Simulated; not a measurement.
**NbInPb2O6: where the electrons are**

Aim: see in NbInPb2O6 how the density differs from that of free atoms, which states sit where, how the functional moves the density, how expansion changes the bonding charge and where an added electron goes. The geometry is as listed and is not relaxed.

Program: an electronic-structure code. Level of theory: DFT PBE, scalar-relativistic, plane waves, PAW. These are calculated values, not measurements.

## 1. The system as given

Symmetry: Fm-3m, No. 225, cubic system. The conventional cell has a = 8.309 Å, b = 8.309 Å, c = 8.309 Å, α = 90.00°, β = 90.00°, γ = 90.00°. Nb (site symmetry m-3m) has 6 O at 2.01 Å in its first shell of neighbours. Around In (site symmetry m-3m) lie 6 O at 2.15 Å. Pb (site symmetry -43m) is surrounded by 12 O at 2.94 Å. O (site symmetry 4mm) is surrounded by 1 Nb at 2.01 Å and 1 In at 2.15 Å and 4 Pb at 2.94 Å.

As a file:

```cif
data_structure
_symmetry_space_group_name_H-M 'P 1'
_symmetry_Int_Tables_number 1
_cell_length_a 5.8752
_cell_length_b 5.8752
_cell_length_c 5.8752
_cell_angle_alpha 60.000
_cell_angle_beta 60.000
_cell_angle_gamma 60.000
_cell_volume 143.40
loop_
_atom_site_label
_atom_site_type_symbol
_atom_site_fract_x
_atom_site_fract_y
_atom_site_fract_z
_atom_site_occupancy
Nb1 Nb 0.00000 0.00000 0.00000 1
In1 In 0.50000 0.50000 0.50000 1
Pb1 Pb 0.75000 0.75000 0.75000 1
Pb2 Pb 0.25000 0.25000 0.25000 1
O1 O 0.24151 0.75849 0.75849 1
O2 O 0.75849 0.24151 0.24151 1
O3 O 0.75849 0.75849 0.24151 1
O4 O 0.24151 0.24151 0.75849 1
O5 O 0.75849 0.24151 0.75849 1
O6 O 0.24151 0.75849 0.24151 1
```

The structure comes from the Materials Project (structure only).

## 2. The base run

Contents of input.yaml:

```yaml
crystal:
  lattice:
    - [0.0, 4.154426, 4.154426]
    - [4.154426, 0.0, 4.154426]
    - [4.154426, 4.154426, 0.0]
  atoms:
    - { symbol: Nb, position: [0.0, 0.0, 0.0] }
    - { symbol: In, position: [0.5, 0.5, 0.5] }
    - { symbol: Pb, position: [0.75, 0.75, 0.75] }
    - { symbol: Pb, position: [0.25, 0.25, 0.25] }
    - { symbol: O, position: [0.241511, 0.758489, 0.758489] }
    - { symbol: O, position: [0.758489, 0.241511, 0.241511] }
    - { symbol: O, position: [0.758489, 0.758489, 0.241511] }
    - { symbol: O, position: [0.241511, 0.241511, 0.758489] }
    - { symbol: O, position: [0.758489, 0.241511, 0.758489] }
    - { symbol: O, position: [0.241511, 0.758489, 0.241511] }
basis:
  ecutwfc: 420
  fft_grid_basis: typed
kpoints:
  mp_grid: { grid: [6, 6, 6] }
hamiltonian:
  xc: pbe
  pseudopotentials: { kind: paw }
scf:
  occupations: { method: gaussian, width: 0.05 }
output:
  forces: true
  stress: true
  eigenvalues: true
  bader: true
  write_density: true
  volumetric_format: npy
  elf: true
```

Command:

```sh
$ dft run input.yaml --threads 2 --pin off --max-ram 4096MiB --backend cpu --events-out ev --progress --plain --runs-dir out
```

Standard output, cut to the lines that bear on the results:

```text
Warning: RAYON_NUM_THREADS=2 ignored (pool sized by the plan → 2); use --threads N
[...]
Pseudopotentials: kind: paw
Pseudopotential: Nb, paw, valence charge 13, recommended cutoff 420 eV (normal), Nb.paw
Pseudopotential: In, paw, valence charge 13, recommended cutoff 420 eV (normal), In.paw
Pseudopotential: Pb, paw, valence charge 14, recommended cutoff 420 eV (normal), Pb.paw
Pseudopotential: O, paw, valence charge 6, recommended cutoff 420 eV (normal), O.paw
Functional definition: PBE
[...]
Crystal: 10 atoms, lattice volume = 143.405 Å³
Basis set: ecut = 420 eV, 2741 PW (Γ), exchange–correlation on 80×80×80 points (8 copies of the dense FFT grid, shifted against one another)
[...]
  atom   7  O     -0.00000000    -0.00000000     0.42315711
  atom   8  O     -0.00000000    -0.00000000    -0.42315711
[...]
--- Stress (GPa, compression-positive) ---
       -2.042957      -0.000000       0.000000
       -0.000000      -2.042957       0.000000
        0.000000       0.000000      -2.042957
  P = ⅓ Tr σ = -2.0430 GPa (-20.430 kbar)
--- Band table (eV; the first three rows and the last of 16) ---
[...]
--- Bader charges: 10 sites ---
  site symbol  charge [e]  shift [e]
     0     Nb      2.7387     0.0027
     1     In      1.9168     0.0021
     2     Pb      1.3748     0.0000
     3     Pb      1.3748     0.0000
     4      O     -1.2342     0.0008
     5      O     -1.2342     0.0008
     6      O     -1.2342     0.0008
     7      O     -1.2342     0.0008
     8      O     -1.2342     0.0008
     9      O     -1.2342     0.0008
  estimated error of the sums over rays = 3.8e-4 e
```

It took 62 s on 2 threads of Arm Neoverse N1, shared host; peak memory 0.5 GiB.

## 3. Density, ELF and deformation density

Axes a, b and c in the maps are those of this run's conventional cell (a, b, c = 8.309, 8.309, 8.309 Å).

Density in a lattice plane of the grid's cell (edges 8.31 and 8.31 Å, at 0.000 of the third edge), which holds Nb and In and O.

Ten even steps from '0' (0.03 e/Å³) to '9' (13.31 e/Å³):
```
321002210003530001220012
100000000000000000000000
000000000000000000000000
320000000001210000000002
530000000003530000000003
210000000002320000000001
000000000000000000000000
000000000000100000000000
530001220012321002210003
961003541013331014530016
530001220012321002210003
000000000000100000000000
000000000000000000000000
210000000002320000000001
530000000003530000000003
320000000001210000000002
000000000000000000000000
100000000000000000000000
321002210003530001220012
331014530016961003541013
```
Columns run along the first of these edges and rows up along the second, over one cell in 24 and 20 even steps from the bottom left corner. Atoms in the plane (fractional): Nb at (0.00, 0.00), Nb at (0.50, 0.50), In at (0.00, 0.50), In at (0.50, 0.00), O at (0.26, 0.50), O at (0.76, 0.00), O at (0.24, 0.00), O at (0.74, 0.50), O at (0.00, 0.76), O at (0.50, 0.26), O at (0.00, 0.24), O at (0.50, 0.74).

ELF in the same plane.

Ten even steps from '0' (0.00) to '9' (0.82):
```
896289997121012179998269
541158873112221137885114
774112210134543101221147
799400000489998400000599
389610001698389610001698
998400000499799500000489
543101221147774112210134
221137885114541158873112
012179998269896289997121
002188369387078396388120
012179998269896289997121
221137885114541158873112
543101221147774112210134
998400000599799400000489
389610001698389610001698
799500000489998400000499
774112210134543101221147
541158873112221137885114
896289997121012179998269
078396388120002188369387
```
Columns run along the first of these edges and rows up along the second, over one cell in 24 and 20 even steps from the bottom left corner. Atoms in the plane (fractional): Nb at (0.00, 0.00), Nb at (0.50, 0.50), In at (0.00, 0.50), In at (0.50, 0.00), O at (0.26, 0.50), O at (0.76, 0.00), O at (0.24, 0.00), O at (0.74, 0.50), O at (0.00, 0.76), O at (0.50, 0.26), O at (0.00, 0.24), O at (0.50, 0.74).

Both are smooth fields of the valence electrons: close to the nuclei they are not physical.

Outside the cores ELF peaks at 0.83 in the shell around O, 0.6 Å from O.

The reference for the deformation density is the superposition of neutral spherical atoms (taken from a run stopped after its first cycle, not shown).

Deformation density: the crystal less neutral atoms. These are valence pseudo-densities (PAW): inside the atomic spheres they are not the true ones.

Deformation density in a lattice plane of the grid's cell (edges 5.88 and 5.88 Å, at 0.242 of the third edge), which holds Pb and O.

Ten even steps from ' ' (-106.20 × 10⁻³ e/Å³) to '@' (209.95 × 10⁻³ e/Å³):
```
::--==++++==----::::::::----====++====--..    ..
::==**####**++==--::::::--==++++**####++--..    
::==##@@@@%%##**==----::----++**##%%@@@@##==::..
::==##@@@@****##**++--::::--++**##****%%@@##==::
::--++%%@@**--++##**==--::::==**##**--++%%%%**--
----==++####****%%##++--::::--==**##****##%%**==
------==++**########++--::....::==**######****==
--::::----==++++++++==--::......::--==++++++++==
--::::::::----======----::........::----======--
::::::..::::::::------::::::::::::::::::------::
::::::::::::::::::::::::::------==------::::::::
::::::--------::::::::::----==++****++==--::::::
::::------------::::::::--==++**##%%##**==----::
::::----::    ::----::::::--++**##****##**++----
::::::----      ::--::::::--==**##**--++##**++--
--::::::--::..  ::----::::::--++**%%####%%##++==
--::::..::------------::..::--==++##@@@@@@%%**==
----::::::::::------::::..::::----++**%%%%%%**==
----::::::::::::::::::::::::::--------==++++==--
::----------::::::..::::::----------::::::::::::
```
Columns run along the first of these edges and rows up along the second, over one cell in 24 and 20 even steps from the bottom left corner. Atoms in the plane (fractional): Pb at (0.25, 0.25), O at (0.76, 0.24), O at (0.24, 0.76), O at (0.76, 0.76).

*Where does charge go when the atoms form this crystal?*

Nb–O (2.01 Å): Δρ is +0.03 e/Å³ at the midpoint. In–O (2.15 Å): Δρ is about zero at the midpoint, so little bond charge builds up halfway. O–Pb (2.94 Å): Δρ is −0.02 e/Å³ at the midpoint, with little build-up between the atoms. Outside the cores the largest gain is 0.27 e/Å³, at the edge of the O core regions, and the largest loss 0.14 e/Å³, at the edge of the Nb core regions. The rearranged charge, half the integral of |Δρ|, is about 0.32 e an atom. Bader charges: Nb +2.74, In +1.92, Pb +1.38 and O −1.23 e.

*Metal or insulator at this level?*

It is gapped, with a Kohn–Sham gap of 2.4 eV on the k-point mesh.

## 4. Densities by energy window

The windows are set from the levels of the base run, in eV from its Fermi level.

input.yaml: that of step 2 with these lines changed.

```diff
@@ -26,9 +26,28 @@
   occupations: { method: gaussian, width: 0.05 }
+  n_extra_bands: 10
 output:
   forces: true
-  stress: true
+  stress: false
   eigenvalues: true
-  bader: true
-  write_density: true
+  bader: false
+  write_density: false
   volumetric_format: npy
-  elf: true
+  band_densities:
+    - { e_range: [-1.8, -1.19] }
+    - { e_range: [1.19, 1.8] }
+    - { e_range: [-8.31, -5.93] }
+    - { e_range: [-5.93, -3.57] }
+    - { e_range: [-8.32, -1.17] }
+    - { e_range: [-13.34, -12.85] }
+    - { e_range: [-18.43, -16.49] }
+  dos:
+    e_range: [-30, 8]
+    de: 0.02
+    method: { smearing: { sigma: 0.03, scheme: gaussian } }
+    projected: { site_lists: { In: [In], Nb: [Nb], O: [O], Pb: [Pb] } }
+checkpoint:
+  read: start.run
+  write: ck
+  compress: false
+  write_wavefunctions: false
+  write_every: 100000
```

Command:

```sh
$ dft run input.yaml --threads 2 --pin off --max-ram 4096MiB --backend cpu --events-out ev --progress --plain --runs-dir out
```

Standard output:

```text
Warning: RAYON_NUM_THREADS=2 ignored (pool sized by the plan → 2); use --threads N
scf.n_extra_bands = 10 over 45 filled bands (N_el = 90.0): the run solves 55 bands
Engine: dft, aarch64-unknown-linux-gnu
Pseudopotentials: kind: paw
Pseudopotential: Nb, paw, valence charge 13, recommended cutoff 420 eV (normal), Nb.paw
Pseudopotential: In, paw, valence charge 13, recommended cutoff 420 eV (normal), In.paw
Pseudopotential: Pb, paw, valence charge 14, recommended cutoff 420 eV (normal), Pb.paw
Pseudopotential: O, paw, valence charge 6, recommended cutoff 420 eV (normal), O.paw
Functional definition: PBE
  parameter kappa = 0.804
  parameter beta = 0.06672455060314922
  exchange = pbe_x(kappa = kappa, mu = beta*pi^2/3)
  correlation = pbe_c(beta = beta)
Crystal: 10 atoms, lattice volume = 143.405 Å³
Basis set: ecut = 420 eV, 2741 PW (Γ), exchange–correlation on 80×80×80 points (8 copies of the dense FFT grid, shifted against one another)
Bands: 55, of which v1, the nominal top of the filled ones, is band 45 counted from 1 (44 counted from 0)
Symmetry: 48 space group operations
Space group: Fm-3m (ITA 225), of the structure as read, at distance tolerance 5.2e-5 Å
k-points: 16 of 216
Non-local potential: Nb, projectors of the file, l = 0: 3, l = 1: 2, l = 2: 2, l = 3: 1
Non-local potential: In, projectors of the file, l = 0: 2, l = 1: 2, l = 2: 2, l = 3: 2
Non-local potential: Pb, projectors of the file, l = 0: 2, l = 1: 2, l = 2: 2, l = 3: 2
Non-local potential: O, projectors of the file, l = 0: 2, l = 1: 2, l = 2: 1
PAW form: soft (Blöchl's): semilocal exchange-correlation on the pseudo side does not see the compensation charge
PAW one-centre angular grid: Nb, 590 points (default); XC on 64 Gauss nodes
PAW one-centre angular grid: In, 590 points (default); XC on 64 Gauss nodes
PAW one-centre angular grid: Pb, 590 points (default); XC on 64 Gauss nodes
PAW one-centre angular grid: O, 110 points (default); XC on 64 Gauss nodes
Initial density: read from a saved state, or passed on in memory by an earlier SCF of this step, an earlier step, the calling program or the single point that the run made first
Stability of the state it starts from, as read at its close in the unpolarized treatment: not read negative (Ritz values of 1 − χ₀K, real part plus size of imaginary part, from 1.1 to 2.1, by its mixing steps under the symmetry group of the SCF that read it)
Initial wavefunctions: pseudopotential atomic-orbital guess
Functional: x = pbe(κ = 0.804, μ = 0.2195149727645171), c = pbe(β = 0.06672455060314922)
iter 1 solved again at ethr=7.57e-8 eV; its pass at ethr=3.10e-3 eV (dr2=6.81e-5 eV) is discarded
SCF iter   1: F=—  HF=-37370.005776 eV  |F-HF|=—  |Δ(HF+E_count)|=         —  Δρ=3.16e-6  dr2=1.95e-8  ethr=7.57e-8  ⟨swp⟩=3.1  Hψ=5901  notcnv=0
preconditioner: auto → Resta (q_TF=auto, 2.524 Å⁻¹)  ε∞=5.3  [insulator: Δε(μ)=2.406 eV  Ē_g=13.570 eV  σ=0.050 eV  W_gap=1.00  n_scr=50 (ndim 8)  ℏωp=28.1 eV  f_vac=0.000  D(μ)=0.00/eV (n_scr^D=0)  ε∞_Penn≈5.3]
SCF iter   2: F=-37370.005776 eV  HF=-37370.005776 eV  |F-HF|=5.97e-10  |Δ(HF+E_count)|=   9.56e-9  Δρ=1.61e-6  dr2=5.84e-9  ethr=2.17e-11  ⟨swp⟩=7.2  Hψ=3834  notcnv=0
SCF 1 converged in 2 iterations: F = -37370.005776 eV  dr2 = 5.84e-9
SCF converged after 2 iterations
Free energy (F): -37370.005776 eV
Harris-Foulkes:  -37370.005776 eV  (|F-HF|=5.97e-10)
Internal energy: -37370.005776 eV  (E = F + TS)
E sigma→0 (E₀):  -37370.005776 eV
Fermi energy:    10.487290 eV
--- Per-component energies (eV) ---
  E_band       = -190.425550
  E_kinetic    = 2254.286921
  E_local      = -5669.007412  (includes V_loc(G=0)·N_el)
  E_nonlocal   = 1473.788437
  E_hartree    = 2089.096672
  E_xc         = -1273.845920
  E_vxc        = -1140.045167  (∫ρ·V_xc dr)
  E_paw        = -28983.885333  (= ΣΔE_a)
  E_vpaw       = -1287.654352  (= ΣTr[D̂ρ^β])
  E_aug_tail   = 0.014654  (compensation charges beyond the density's cutoff)
  E_ewald      = -7260.453796
  E_smearing   = -0.000000  (= −TS)
  E_closure    = -0.000000  (closes the sum)
  Σ components = -37370.005776   (vs F -37370.005776, Δ=0.00e0)
--- Forces (eV/Å), atoms counted from 1 ---
  atom   1  Nb    -0.00000000     0.00000000     0.00000000
  atom   2  In     0.00000000    -0.00000000     0.00000000
  atom   3  Pb    -0.00000000     0.00000000    -0.00000000
  atom   4  Pb    -0.00000000     0.00000000    -0.00000000
  atom   5  O      0.42313766     0.00000000     0.00000000
  atom   6  O     -0.42313766    -0.00000000    -0.00000000
  atom   7  O      0.00000000     0.00000000     0.42313766
  atom   8  O      0.00000000     0.00000000    -0.42313766
  atom   9  O     -0.00000000     0.42313766    -0.00000000
  atom  10  O      0.00000000    -0.42313766     0.00000000
  max |Σ_I F_I| component: 3.82e-16 eV/Å
--- Band table (eV; the first three rows and the last of 16) ---
  k-point 0: bands = ["-45.4048", "-21.5465", "-21.5465", "-21.5465", "-7.9102", "-7.3450", "-7.3450", "-6.9859", "-6.9859", "-6.9859", "-6.4672", "-6.4672", "-6.4672", "-6.4417", "-6.4417", "-6.3775", "-6.3775", "-6.0361", "-6.0361", "-6.0361", "-2.8084", "-2.8084", "-2.8084", "-2.5646", "-2.5646", "3.0635", "3.4104", "3.7307", "5.0310", "5.0310", "5.0310", "5.9199", "5.9199", "5.9199", "6.4945", "6.4945", "8.2911", "8.2911", "8.2911", "8.3312", "8.3312", "8.3312", "9.2609", "9.2609", "9.2609", "12.5302", "12.5302", "12.5302", "15.0427", "15.2875", "15.2875", "15.2875", "15.7446", "15.7446", "15.7446"]
  k-point 1: bands = ["-45.4048", "-21.5467", "-21.5465", "-21.5465", "-7.8331", "-7.3080", "-7.3080", "-7.0108", "-6.9796", "-6.9796", "-6.4707", "-6.4707", "-6.4686", "-6.4475", "-6.4475", "-6.3830", "-6.3830", "-6.1110", "-6.0959", "-6.0959", "-2.8092", "-2.8065", "-2.8065", "-2.5216", "-2.5216", "2.8946", "3.0378", "3.8818", "5.1284", "5.1284", "5.5979", "5.5979", "5.6324", "6.1487", "6.7923", "6.7923", "8.1452", "8.1452", "8.2381", "8.3467", "8.4866", "8.4866", "9.1529", "9.1529", "9.1924", "12.4905", "12.6358", "12.6358", "14.6544", "14.8823", "15.1443", "15.1443", "15.4064", "15.4064", "15.6919"]
  k-point 2: bands = ["-45.4048", "-21.5471", "-21.5465", "-21.5465", "-7.6328", "-7.2204", "-7.2204", "-7.0990", "-6.9693", "-6.9693", "-6.4826", "-6.4826", "-6.4646", "-6.4646", "-6.4619", "-6.3808", "-6.3808", "-6.2777", "-6.2276", "-6.2276", "-2.8108", "-2.8028", "-2.8028", "-2.4360", "-2.4360", "2.5001", "2.6959", "4.3413", "5.0547", "5.0547", "5.5969", "5.5969", "5.9420", "6.9078", "6.9424", "6.9424", "8.0174", "8.0174", "8.3590", "8.4980", "8.8036", "8.8036", "8.8571", "8.8571", "9.0161", "12.3288", "12.8513", "12.8513", "13.4885", "14.1597", "14.8700", "14.8700", "14.9203", "14.9203", "15.9819"]
  k-point 15: bands = ["-45.4048", "-21.5470", "-21.5468", "-21.5467", "-7.5556", "-7.5302", "-7.1644", "-6.8181", "-6.7976", "-6.7050", "-6.5095", "-6.4926", "-6.4886", "-6.4880", "-6.4829", "-6.4707", "-6.4281", "-6.3765", "-6.3228", "-6.2964", "-2.8151", "-2.8021", "-2.7959", "-2.5932", "-2.4851", "2.2292", "2.3028", "3.6315", "5.3952", "6.3499", "6.3938", "6.6433", "6.7077", "6.9765", "6.9773", "7.1209", "7.4784", "7.9786", "7.9980", "8.1880", "8.2448", "8.5056", "8.6092", "8.8873", "9.0856", "12.2696", "13.1421", "13.2520", "13.3927", "13.5435", "13.9783", "14.0193", "14.3117", "14.5147", "14.6018"]
--- Band densities, each state counted as filled ---
  window                                       electrons  max residual (eV)  cut levels
  e_range: [-1.8, -1.19]                        5.787037             2.0e-6           0
  e_range: [1.19, 1.8]                          0.398148             2.9e-4           0
  e_range: [-8.31, -5.93]                       5.962963             1.5e-6           0
  e_range: [-5.93, -3.57]                      11.601852             2.1e-6           0
  e_range: [-8.32, -1.17]                      40.000000             2.1e-6           0
  e_range: [-13.34, -12.85]                    10.000000             4.6e-7           0
  e_range: [-18.43, -16.49]                    32.000000             4.1e-7           0
```

Run time: 9 s. Hardware: 2 threads of Arm Neoverse N1, shared host; peak memory 0.49 GiB.

```
window (eV from the valence-band maximum)                                        what it holds  states a cell (as electrons)                      main Löwdin character
                        −17.2 to −15.3 eV  a separate group of bands (semicore or deep states)                         32.00               Pb 5d (60 %) and O 2s (30 %)
                      −12.14 to −11.65 eV                            a separate group of bands                         10.00                               In 4d (95 %)
                           −7.1 to 0.0 eV                         the whole upper valence band                         40.00               O 2p (75 %) and Pb 6s (10 %)
                          −7.1 to −4.7 eV            the lower third of the upper valence band                          5.96               Pb 6s (50 %) and O 2p (30 %)
                          −4.7 to −2.4 eV           the middle third of the upper valence band                         11.60               O 2p (70 %) and Nb 4d (15 %)
                           −0.6 to 0.0 eV                          the top of the valence band                          5.79                                O 2p (95 %)
                          +2.4 to +3.0 eV                    the bottom of the conduction band                          0.40  Pb 6p (65 %), O 2s (15 %) and O 2p (10 %)
```

Density of the top of the valence band, scaled to one electron a cell, in a lattice plane of the grid's cell (edges 5.88 and 5.88 Å, at 0.242 of the third edge), which holds Pb and O.

Ten even steps from '0' (-3.93 × 10⁻³ per Å³) to '9' (168.45 × 10⁻³ per Å³):
```
000000000000000000000000
000111100000000111100000
000245410000000245310000
000258952000000159852000
000148973100000136995100
000025873100000012587210
000001332100000000133210
000000111000000000011100
000000000000000000000000
000000000000000000000000
000000000000000000000000
000000000000000000000000
000000000000000122210000
000000000000000246652000
000000000000000159996200
000000000000000025886210
000000000000000001333210
000000000000000000011100
000000000000000000000000
000000000000000000000000
```
Columns run along the first of these edges and rows up along the second, over one cell in 24 and 20 even steps from the bottom left corner. Atoms in the plane (fractional): Pb at (0.25, 0.25), O at (0.76, 0.24), O at (0.24, 0.76), O at (0.76, 0.76).

Projected on a minimal set of atomic orbitals (Löwdin), they are O 2p (95 %). In space (atomic cells sized by Bader volumes) the density divides as O about 95 %, Pb little, In little and Nb little. It nearly vanishes midway along In–O contacts. The states are tightly held on the atoms.

(Part 1 of 3 ends here.)
